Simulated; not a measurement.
**Ti (Titanium) (100): surface energy and levels**

This session takes Ti (Titanium) and sets out to cut the (100) surface, relax it and get its surface energy and levels.

Program: an electronic-structure code. Level of theory: DFT r2SCAN, scalar-relativistic, plane waves, PAW. These are calculated values, not measurements.

1 further run of the same task is left out (set aside as unsound or not needed).

## 1. Starting point

Symmetry: P6_3/mmc, No. 194, hexagonal system. Conventional cell: a = 2.935 Å, b = 2.935 Å, c = 4.638 Å, α = 90.00°, β = 90.00°, γ = 120.00°. Around Ti (site symmetry -6m2) lie 12 Ti at 2.87 to 2.94 Å.

Structure file:

```
Ti
1.0
     2.93519    0.00000    0.00000
    -1.46759    2.54195    0.00000
     0.00000    0.00000    4.63805
Ti
2
Direct
  0.33333 0.66667 0.25000
  0.66667 0.33333 0.75000
```

It is the result of an earlier relaxation at this level (volume 17.30 Å³/atom; gap on the mesh: none (metal)).

## 2. The bulk in the cell of the plane

Contents of input.yaml:

```yaml
crystal:
  lattice:
    - [2.9351862673, 0.0, 0.0]
    - [0.0, 4.6380487275, 0.0]
    - [1.4675931337, 0.0, 2.5419458723]
  atoms:
    - { symbol: Ti, position: [0.3333333333, 0.75, 0.3333333333] }
    - { symbol: Ti, position: [0.6666666667, 0.25, 0.6666666667] }
basis:
  ecutwfc: 500
kpoints:
  mp_grid: { grid: [12, 8, 14] }
hamiltonian:
  xc: r2scan
scf:
  occupations: { method: gaussian, width: 0.1 }
output:
  forces: true
  stress: true
  eigenvalues: true
```

Command:

```sh
$ dft run input.yaml --threads 2 --pin off --max-ram 5120MiB --backend cpu --events-out ev --progress --plain --runs-dir out
```

Log, shortened:

```text
Warning: crystal.symmetry: narrowed to the stabiliser of the k-point mesh — unitary ops 24 → 4; excluded 20 operations that carry a point of the 12×8×14 mesh (shift [0, 0, 0]) off the mesh (the run samples exactly the mesh kpoints.mp_grid names, as under crystal.symmetry.detect: false, [...]
Warning: RAYON_NUM_THREADS=2 ignored (pool sized by the plan → 2); use --threads N
[...]
Pseudopotentials: kind: paw
Pseudopotential: Ti, paw, valence charge 12, recommended cutoff 500 eV (meta_gga), Ti.paw
Functional definition: r2SCAN
[...]
Crystal: 2 atoms, lattice volume = 34.605 Å³
Basis set: ecut = 500 eV, 881 PW (Γ), exchange–correlation on 96×144×96 points (64 copies of the dense FFT grid, shifted against one another)
Bands: 16, of which v1, the nominal top of the filled ones, is band 12 counted from 1 (11 counted from 0)
Symmetry: 4 space group operations
[...]
SCF iter   6: F=-5008.744456 eV  HF=-5008.744456 eV  |F-HF|=3.31e-10  |Δ(HF+E_count)|=   4.31e-8  Δρ=4.76e-6  dr2=4.17e-9  dr2_τ=3.44e-10  ethr=4.17e-10  ⟨swp⟩=5.1  Hψ=27805  notcnv=0
[...]
SCF converged after 6 iterations
Free energy (F): -5008.744456 eV
[...]
E sigma→0 (E₀):  -5008.740527 eV
Entropy (-TS):   -0.007858 eV (-3.929 meV/atom)
Fermi energy:    13.491568 eV
[...]
--- Forces (eV/Å), atoms counted from 1 ---
  atom   1  Ti     0.00292688     0.00000000    -0.00216888
  atom   2  Ti    -0.00292688     0.00000000     0.00216888
[...]
--- Stress (GPa, compression-positive) ---
       -0.062624       0.000000       0.043247
        0.000000      -0.061605       0.000000
        0.043247       0.000000       0.092864
  P = ⅓ Tr σ = -0.0105 GPa (-0.105 kbar)
--- Band table (eV; the first three rows and the last of 430) ---
  k-point 0: bands = ["-45.7778", "-45.6314", "-21.3322", "-20.6598", "-20.6596", "-20.5847", "-20.5549", "-20.5548", "6.8225", "10.6033", "14.0750", "14.3351", "14.3371", "14.4607", "14.8719", "14.8740"]
[...]
```

It took 5.6 s on 2 threads of AMD EPYC 9R45 (Zen 5), shared host; peak memory 0.66 GiB.

The bulk reference has the slab's in-plane cell, mesh and smearing. Its energy with the smearing taken to zero: -2504.3703 eV/atom.

## 3. Cutting the (100) slab

Planes are indexed in the bulk's conventional cell (P6_3/mmc (No. 194)), a = 2.935 Å, b = 2.935 Å, c = 4.638 Å, α = 90.00°, β = 90.00°, γ = 120.00°.

The slab is a (100) slab, 13.6 Å thick as cut, with 15 Å of vacuum; its outer planes are Ti (top) and Ti (bottom).

The slab as cut. Layers, bottom to top:

| plane | atoms per cell | height over the lowest (Å) |
| --- | --- | --- |
| 1 | Ti | 0.00 |
| 2 | Ti | 0.85 |
| 3 | Ti | 2.54 |
| 4 | Ti | 3.39 |
| 5 | Ti | 5.08 |
| 6 | Ti | 5.93 |
| 7 | Ti | 7.63 |
| 8 | Ti | 8.47 |
| 9 | Ti | 10.17 |
| 10 | Ti | 11.02 |
| 11 | Ti | 12.71 |
| 12 | Ti | 13.56 |

(Part 1 of 3 ends here.)
